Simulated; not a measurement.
# SiO2: the cost of one run

Program: an electronic-structure code. Level of theory: DFT PBE, scalar-relativistic, plane waves, PAW. These are calculated values, not measurements.

1 further run of the same task is left out (set aside as unsound or not needed).

## Step 1: The structure to begin with

Symmetry: P3_121, No. 152, trigonal system. The conventional cell has a = 5.020 Å, b = 5.020 Å, c = 5.509 Å, α = 90.00°, β = 90.00°, γ = 120.00°. Around Si (site symmetry 2) lie 4 O at 1.63 Å. O (site symmetry 1) has 2 Si at 1.63 Å in its first shell of neighbours.

Coordinates:

```cif
data_structure
_symmetry_space_group_name_H-M 'P 1'
_symmetry_Int_Tables_number 1
_cell_length_a 5.0200
_cell_length_b 5.0200
_cell_length_c 5.5095
_cell_angle_alpha 90.000
_cell_angle_beta 90.000
_cell_angle_gamma 120.000
_cell_volume 120.24
loop_
_atom_site_label
_atom_site_type_symbol
_atom_site_fract_x
_atom_site_fract_y
_atom_site_fract_z
_atom_site_occupancy
Si1 Si 0.52347 0.52347 0.00000 1
Si2 Si 0.00000 0.47653 0.66667 1
Si3 Si 0.47653 0.00000 0.33333 1
O1 O 0.25576 0.41446 0.79457 1
O2 O 0.58554 0.84130 0.12791 1
O3 O 0.15870 0.74424 0.46124 1
O4 O 0.41446 0.25576 0.20543 1
O5 O 0.74424 0.15870 0.53876 1
O6 O 0.84130 0.58554 0.87209 1
```

It goes back to an entry of the Materials Project, which need not be the stable form.

This cell was relaxed beforehand with the same method: volume 13.36 Å³/atom, gap on the mesh 5.68 eV.

## Step 2: Band edges over the zone of the host

Contents of input.yaml:

```yaml
crystal:
  lattice:
    - [5.0200429255, 0.0, 0.0]
    - [-2.5100214628, 4.3474847015, 0.0]
    - [0.0, 0.0, 5.5094746217]
  atoms:
    - { symbol: Si, position: [0.5234748573, 0.5234748573, 0.0] }
    - { symbol: Si, position: [0.0, 0.4765251427, 0.6666666667] }
    - { symbol: Si, position: [0.4765251427, 0.0, 0.3333333333] }
    - { symbol: O, position: [0.2557642082, 0.4144596219, 0.7945742551] }
    - { symbol: O, position: [0.5855403781, 0.8413045863, 0.1279075884] }
    - { symbol: O, position: [0.1586954137, 0.7442357918, 0.4612409217] }
    - { symbol: O, position: [0.4144596219, 0.2557642082, 0.2054257449] }
    - { symbol: O, position: [0.7442357918, 0.1586954137, 0.5387590783] }
    - { symbol: O, position: [0.8413045863, 0.5855403781, 0.8720924116] }
basis:
  ecutwfc: 420
  xc_grid: 2
kpoints:
  mp_grid: { grid: [6, 6, 4] }
  band_path: { path: [VBM, CBM], npoints: 2 }
hamiltonian:
  xc: pbe
scf:
  occupations: { method: gaussian, width: 0.01 }
output:
  forces: true
  stress: true
  eigenvalues: true
```

On the command line:

```
$ dft run input.yaml --threads 4 --pin off --max-ram 10240MiB --backend cpu --events-out ev --progress --plain --runs-dir out
```

Q: Estimate wall time and peak memory on 4 threads of Intel Xeon Platinum 8259CL at 2.50GHz (Skylake/Cascade Lake), shared host.

About 10 s, with a peak of 0.48 GiB.
